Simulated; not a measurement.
**C10H10Cl2Mo: one molecule under many settings**

Aim: run C10H10Cl2Mo under a spread of inputs, and see what each costs and gives.

Method: the settings change from run to run; program: unnamed code, Gaussian basis.

**1. The geometry**

The geometry comes from an earlier relaxation with PBE0-D4 in a triple-zeta def2 set; it is a stationary point, not always the lowest conformer. Mo takes a core potential in def2 sets; no spin-orbit term is included.

SMILES `[Cl][Mo]12345678([Cl])([C@H]9[C@@H]1[C@@H]2[C@@H]3[C@H]94)[C@H]1[C@@H]5[C@@H]6[C@@H]7[C@H]18`, 23 atoms, charge 0, spin multiplicity 1.

Atoms are counted from 1 here; the program's logs count them from 0.

Bond lengths: Cl1–Mo2 2.444 Å, Mo2–Cl3 2.443 Å, Mo2–C4 2.362 Å, Mo2–C5 2.272 Å, Mo2–C6 2.235 Å, Mo2–C7 2.272 Å, Mo2–C8 2.362 Å, Mo2–C9 2.235 Å, Mo2–C10 2.271 Å, Mo2–C11 2.361 Å, Mo2–C12 2.363 Å, Mo2–C13 2.273 Å, C4–C5 1.417 Å, C4–C8 1.401 Å, C4–H14 1.077 Å, C5–C6 1.428 Å, C5–H15 1.078 Å, C6–C7 1.428 Å and more. Angles: Cl1–Mo2–Cl3 82.4°, Cl1–Mo2–C4 75.1°, Cl1–Mo2–C5 90.0°, Cl1–Mo2–C6 126.9°, Cl1–Mo2–C7 132.2°, Cl1–Mo2–C8 97.6°, Cl1–Mo2–C9 126.7°, Cl1–Mo2–C10 89.8°, Cl1–Mo2–C11 75.1°, Cl1–Mo2–C12 97.8°, Cl1–Mo2–C13 132.4°, Cl3–Mo2–C4 97.7°, Cl3–Mo2–C5 132.3°, Cl3–Mo2–C6 126.8°, Cl3–Mo2–C7 89.9°, Cl3–Mo2–C8 75.1°, Cl3–Mo2–C9 126.9°, Cl3–Mo2–C10 132.2° and more.

**2. B97/def2-TZVPP**

Options: charge -1, multiplicity 2, atoms shaken by 0.03 Å, a point charge of 1.00 e beside it.

The input, in.yaml:

```yaml
crystal:
  periodic: [false, false, false]
  atoms:
    - {symbol: Cl, position_ang: [0.674288, -0.061171, -2.692101]}
    - {symbol: Mo, position_ang: [0.197460, -0.205787, -0.299744]}
    - {symbol: Cl, position_ang: [1.145205, -2.463779, -0.632346]}
    - {symbol: C, position_ang: [-1.896219, -0.642938, -1.458438]}
    - {symbol: C, position_ang: [-1.899548, 0.551044, -0.692695]}
    - {symbol: C, position_ang: [-1.751833, 0.236001, 0.712610]}
    - {symbol: C, position_ang: [-1.573606, -1.149407, 0.774942]}
    - {symbol: C, position_ang: [-1.645059, -1.674115, -0.511809]}
    - {symbol: C, position_ang: [0.686470, 1.267557, 1.271426]}
    - {symbol: C, position_ang: [1.099504, 1.830489, 0.033717]}
    - {symbol: C, position_ang: [2.191975, 0.979283, -0.413194]}
    - {symbol: C, position_ang: [2.370016, -0.073098, 0.465003]}
    - {symbol: C, position_ang: [1.434982, 0.102144, 1.584761]}
    - {symbol: H, position_ang: [-1.902122, -0.797237, -2.523933]}
    - {symbol: H, position_ang: [-2.055986, 1.539269, -1.160590]}
    - {symbol: H, position_ang: [-1.889780, 0.965653, 1.508483]}
    - {symbol: H, position_ang: [-1.434479, -1.699163, 1.712543]}
    - {symbol: H, position_ang: [-1.511214, -2.756232, -0.795573]}
    - {symbol: H, position_ang: [-0.092073, 1.725420, 1.953037]}
    - {symbol: H, position_ang: [0.706326, 2.748367, -0.455819]}
    - {symbol: H, position_ang: [2.703468, 1.113732, -1.317672]}
    - {symbol: H, position_ang: [3.096502, -0.883094, 0.432248]}
    - {symbol: H, position_ang: [1.356085, -0.570576, 2.416344]}
basis:
  gaussian: {orbitals: def2-TZVPP, point_charges: [{charge: 1.00, position_ang: [7.695, -0.669, 0.421]}]}
total_charge: -1
magnetization: {spin_polarized: true, initial_magnetization: 1}
hamiltonian: {xc: {name: B97}}
output: {forces: true}
```

Launch:

```bash
$ dft run in.yaml --threads 11 --pin off --events-out ev --progress --plain --max-ram 174080MiB --backend cuda --devices 0, --max-vram 75GiB
```

Standard output (excerpt; [...] marks lines left out):

```text
Functional definition: B97
  name "B97"
  cite "Becke, J. Chem. Phys. 107, 8554 (1997) doi:10.1063/1.475007"
[...]
      + integral(e_c_pw_opposite_spin*poly(b97_u_opposite, cos0, cos1, cos2))
3378 factors; their error is unknown
[...]
mean field -37436.82697142 eV, -1375.7780156071 hartree, gradient 2.5e-7 eV, S^2 0.756203; 7 other end points of the search recorded, 0 dependent functions left out
[...]
reference -37436.82702622 eV, -1375.7780176210 hartree; 60, 59 occupied and 530, 531 virtual orbitals, 3378 factors
Total energy: -37436.82702622 eV, -1375.7780176210 hartree
Atom 0 at     0.674288    -0.061171    -2.692101 Å, force     0.444859     0.200301    -2.269445 eV/Å
Atom 1 at     0.197460    -0.205787    -0.299744 Å, force    -0.082325     0.161575     2.073851 eV/Å
Atom 2 at     1.145205    -2.463779    -0.632346 Å, force     0.780691    -1.418194    -0.078819 eV/Å
Atom 3 at    -1.896219    -0.642938    -1.458438 Å, force    -0.317080    -0.055615     0.857296 eV/Å
Atom 4 at    -1.899548     0.551044    -0.692695 Å, force    -0.705631     1.657225    -1.364050 eV/Å
Atom 5 at    -1.751833     0.236001     0.712610 Å, force    -0.475342     1.446874    -0.969718 eV/Å
Atom 6 at    -1.573606    -1.149407     0.774942 Å, force    -0.119958    -1.443419     2.270731 eV/Å
Atom 7 at    -1.645059    -1.674115    -0.511809 Å, force    -0.108451    -2.348057    -1.364756 eV/Å
Atom 8 at     0.686470     1.267557     1.271426 Å, force    -1.681027     1.124926     1.933546 eV/Å
Atom 9 at     1.099504     1.830489     0.033717 Å, force     0.511414     0.400563    -0.969951 eV/Å
Atom 10 at     2.191975     0.979283    -0.413194 Å, force    -0.487796     1.860856    -0.275929 eV/Å
Atom 11 at     2.370016    -0.073098     0.465003 Å, force    -0.130691    -0.524885     2.469857 eV/Å
Atom 12 at     1.434982     0.102144     1.584761 Å, force     1.025125    -0.649911    -1.097715 eV/Å
Atom 13 at    -1.902122    -0.797237    -2.523933 Å, force    -0.034077     0.326704     0.073200 eV/Å
Atom 14 at    -2.055986     1.539269    -1.160590 Å, force     0.063216    -0.568864     0.604478 eV/Å
Atom 15 at    -1.889780     0.965653     1.508483 Å, force     0.079660    -0.520962    -0.215079 eV/Å
Atom 16 at    -1.434479    -1.699163     1.712543 Å, force    -0.068624     0.056117    -0.574397 eV/Å
Atom 17 at    -1.511214    -2.756232    -0.795573 Å, force    -0.079756     1.495749     0.530590 eV/Å
Atom 18 at    -0.092073     1.725420     1.953037 Å, force     1.235215    -0.637475    -0.959860 eV/Å
Atom 19 at     0.706326     2.748367    -0.455819 Å, force     0.527623    -0.907096     0.466177 eV/Å
Atom 20 at     2.703468     1.113732    -1.317672 Å, force     0.451906     0.091419    -1.055248 eV/Å
Atom 21 at     3.096502    -0.883094     0.432248 Å, force    -0.437490     0.212923    -0.328997 eV/Å
Atom 22 at     1.356085    -0.570576     2.416344 Å, force    -0.105237     0.038185     0.297610 eV/Å
Dipole moment:    -1.012879     0.723867     1.003706 e Å
```

It took 29 s on 1 × H100 with 11 threads of AMD EPYC 7R13, shared host.

Largest force 2.798 eV/Å, ⟨S²⟩ 0.756.

**3. SPW92/def2-mTZVP**

Set apart from the defaults: atoms shaken by 0.08 Å.

The input, in.yaml:

```yaml
crystal:
  periodic: [false, false, false]
  atoms:
    - {symbol: Cl, position_ang: [0.741619, -0.093261, -2.690104]}
    - {symbol: Mo, position_ang: [0.170661, -0.194047, -0.234246]}
    - {symbol: Cl, position_ang: [1.181190, -2.394972, -0.534884]}
    - {symbol: C, position_ang: [-1.892742, -0.734603, -1.401077]}
    - {symbol: C, position_ang: [-1.954599, 0.323196, -0.744073]}
    - {symbol: C, position_ang: [-1.740423, 0.243215, 0.694037]}
    - {symbol: C, position_ang: [-1.531968, -1.138950, 0.614528]}
    - {symbol: C, position_ang: [-1.629947, -1.714788, -0.493171]}
    - {symbol: C, position_ang: [0.534761, 1.239258, 1.197942]}
    - {symbol: C, position_ang: [0.921416, 1.744123, 0.138123]}
    - {symbol: C, position_ang: [2.084588, 0.957530, -0.494757]}
    - {symbol: C, position_ang: [2.453665, -0.003717, 0.696825]}
    - {symbol: C, position_ang: [1.480540, 0.144651, 1.554181]}
    - {symbol: H, position_ang: [-1.966847, -0.693944, -2.480790]}
    - {symbol: H, position_ang: [-2.005662, 1.629873, -1.203303]}
    - {symbol: H, position_ang: [-1.977723, 0.953547, 1.510741]}
    - {symbol: H, position_ang: [-1.358133, -1.536496, 1.704057]}
    - {symbol: H, position_ang: [-1.496616, -2.927195, -0.644815]}
    - {symbol: H, position_ang: [-0.120254, 1.609982, 1.938778]}
    - {symbol: H, position_ang: [0.675517, 2.779388, -0.462042]}
    - {symbol: H, position_ang: [2.622278, 1.133978, -1.421657]}
    - {symbol: H, position_ang: [3.070279, -0.791127, 0.414870]}
    - {symbol: H, position_ang: [1.363792, -0.568157, 2.439424]}
basis:
  gaussian: {orbitals: def2-mTZVP}
hamiltonian: {xc: {name: SPW92}}
output: {forces: true}
```

The command is unchanged.

Standard output (excerpt; [...] marks lines left out):

```text
Functional definition: SPW92
  name "SPW92"
  cite "Dirac, Proc. Camb. Phil. Soc. 26, 376 (1930) doi:10.1017/S0305004100016108"
  cite "Slater, Phys. Rev. 81, 385 (1951) doi:10.1103/PhysRev.81.385"
  cite "Perdew & Wang, Phys. Rev. B 45, 13244 (1992) doi:10.1103/PhysRevB.45.13244"
[...]
3033 factors; their error is unknown
[...]
mean field -37253.88615868 eV, -1369.0550647405 hartree, gradient 2.5e-5 eV, S^2 0.000000; 0 other end points of the search recorded, 0 dependent functions left out
[...]
reference -37253.88622942 eV, -1369.0550673403 hartree; 59, 59 occupied and 238, 238 virtual orbitals, 3033 factors
Total energy: -37253.88622942 eV, -1369.0550673403 hartree
Atom 0 at     0.741619    -0.093261    -2.690104 Å, force    -0.337726     0.138209     0.531184 eV/Å
Atom 1 at     0.170661    -0.194047    -0.234246 Å, force     0.391190    -2.389893    -3.859476 eV/Å
[...]
Atom 13 at    -1.966847    -0.693944    -2.480790 Å, force     0.136044    -0.692521    -0.312148 eV/Å
Atom 14 at    -2.005662     1.629873    -1.203303 Å, force    -0.140803    -4.181712     0.836451 eV/Å
Atom 15 at    -1.977723     0.953547     1.510741 Å, force     0.085864    -0.689201    -0.618705 eV/Å
Atom 16 at    -1.358133    -1.536496     1.704057 Å, force    -0.294861    -0.571932    -2.084733 eV/Å
Atom 17 at    -1.496616    -2.927195    -0.644815 Å, force    -0.233771     3.247894     0.127979 eV/Å
Atom 18 at    -0.120254     1.609982     1.938778 Å, force    -0.710708     0.549574     0.691659 eV/Å
Atom 19 at     0.675517     2.779388    -0.462042 Å, force     0.119403    -2.455831     1.659623 eV/Å
Atom 20 at     2.622278     1.133978    -1.421657 Å, force    -0.134386    -0.013434    -0.019782 eV/Å
Atom 21 at     3.070279    -0.791127     0.414870 Å, force     1.425064    -1.682704     0.326523 eV/Å
Atom 22 at     1.363792    -0.568157     2.439424 Å, force    -0.049759     1.069137    -0.898372 eV/Å
Dipole moment:    -0.565903     0.620293     0.931915 e Å
```

It took 7 s on 1 × H100 with 11 threads of AMD EPYC 7R13, shared host.

Largest force 16.877 eV/Å, dipole 6.03 D.

**4. revPBE0/STO-3G**

This run has atoms shaken by 0.03 Å, a grid of angular degree 11, D3(BJ) with three-body dispersion.

The input, in.yaml:

```yaml
crystal:
  periodic: [false, false, false]
  atoms:
    - {symbol: Cl, position_ang: [0.701847, -0.083818, -2.697097]}
    - {symbol: Mo, position_ang: [0.184707, -0.264041, -0.321776]}
    - {symbol: Cl, position_ang: [1.101594, -2.439155, -0.559960]}
    - {symbol: C, position_ang: [-1.869345, -0.669830, -1.440103]}
    - {symbol: C, position_ang: [-1.943216, 0.610561, -0.756005]}
    - {symbol: C, position_ang: [-1.756171, 0.280327, 0.638118]}
    - {symbol: C, position_ang: [-1.571863, -1.176121, 0.803901]}
    - {symbol: C, position_ang: [-1.657661, -1.745948, -0.518088]}
    - {symbol: C, position_ang: [0.600048, 1.261201, 1.244191]}
    - {symbol: C, position_ang: [1.106195, 1.855704, 0.037748]}
    - {symbol: C, position_ang: [2.203083, 0.968127, -0.422763]}
    - {symbol: C, position_ang: [2.321027, -0.048790, 0.538990]}
    - {symbol: C, position_ang: [1.404630, 0.067387, 1.573334]}
    - {symbol: H, position_ang: [-1.911591, -0.749484, -2.515931]}
    - {symbol: H, position_ang: [-2.116839, 1.548850, -1.208838]}
    - {symbol: H, position_ang: [-1.909053, 0.956361, 1.450637]}
    - {symbol: H, position_ang: [-1.472155, -1.709400, 1.760022]}
    - {symbol: H, position_ang: [-1.511527, -2.680586, -0.814614]}
    - {symbol: H, position_ang: [-0.068516, 1.671531, 1.918301]}
    - {symbol: H, position_ang: [0.693250, 2.726955, -0.503270]}
    - {symbol: H, position_ang: [2.737450, 1.134783, -1.304518]}
    - {symbol: H, position_ang: [3.098236, -0.804227, 0.359401]}
    - {symbol: H, position_ang: [1.317298, -0.600201, 2.419301]}
basis:
  gaussian: {orbitals: STO-3G, final_grid: {core_spheres: 5, valence_spheres: 4, degree: 11}}
hamiltonian: {xc: {name: revPBE0}, dispersion: d3bjatm}
output: {forces: true}
```

Launch:

```bash
$ dft run in.yaml --threads 11 --pin off --events-out ev --progress --plain --max-ram 174080MiB --backend cpu
```

Standard output (excerpt; [...] marks lines left out):

```text
Functional definition: revPBE0
  name "revPBE0"
  cite "Zhang & Yang, Phys. Rev. Lett. 80, 890 (1998) doi:10.1103/PhysRevLett.80.890"
  cite "Adamo & Barone, J. Chem. Phys. 110, 6158 (1999) doi:10.1063/1.478522"
  cite "Perdew, Burke & Ernzerhof, Phys. Rev. Lett. 77, 3865 (1996) doi:10.1103/PhysRevLett.77.3865"
[...]
1411 factors; integrals over basis functions are off by at most 6.0e-5 eV
[...]
mean field -142326.40310347 eV, -5230.3988417515 hartree, gradient 3.1e-5 eV, S^2 0.000000; 0 other end points of the search recorded, 0 dependent functions left out
[...]
reference -142326.40316100 eV, -5230.3988438659 hartree; 73, 73 occupied and 32, 32 virtual orbitals, 1411 factors
Total energy: -142328.53882912 eV, -5230.4773282214 hartree
Atom 0 at     0.701847    -0.083818    -2.697097 Å, force    -0.149680    -0.119709     0.944792 eV/Å
[...]
Atom 13 at    -1.911591    -0.749484    -2.515931 Å, force    -0.032125    -0.313854    -0.629018 eV/Å
Atom 14 at    -2.116839     1.548850    -1.208838 Å, force    -0.327253     1.517895    -0.656665 eV/Å
Atom 15 at    -1.909053     0.956361     1.450637 Å, force     0.033377     0.625286     0.770360 eV/Å
Atom 16 at    -1.472155    -1.709400     1.760022 Å, force    -0.091138     0.069619    -0.293781 eV/Å
Atom 17 at    -1.511527    -2.680586    -0.814614 Å, force     0.766656    -5.603794    -1.397832 eV/Å
Atom 18 at    -0.068516     1.671531     1.918301 Å, force    -1.993138     1.179265     1.534306 eV/Å
Atom 19 at     0.693250     2.726955    -0.503270 Å, force     0.356999    -0.290883     0.330920 eV/Å
Atom 20 at     2.737450     1.134783    -1.304518 Å, force     1.399935     0.014422    -1.978898 eV/Å
Atom 21 at     3.098236    -0.804227     0.359401 Å, force    -0.378546    -0.235491     0.609629 eV/Å
Atom 22 at     1.317298    -0.600201     2.419301 Å, force    -0.028164    -0.099243     0.510377 eV/Å
Dipole moment:    -0.555039     0.782006     0.992333 e Å
```

Wall time 1.8 s (11 threads of AMD EPYC 7R13, shared host).

Largest force 6.803 eV/Å, dipole 6.63 D.

(Part 1 of 2 ends here.)
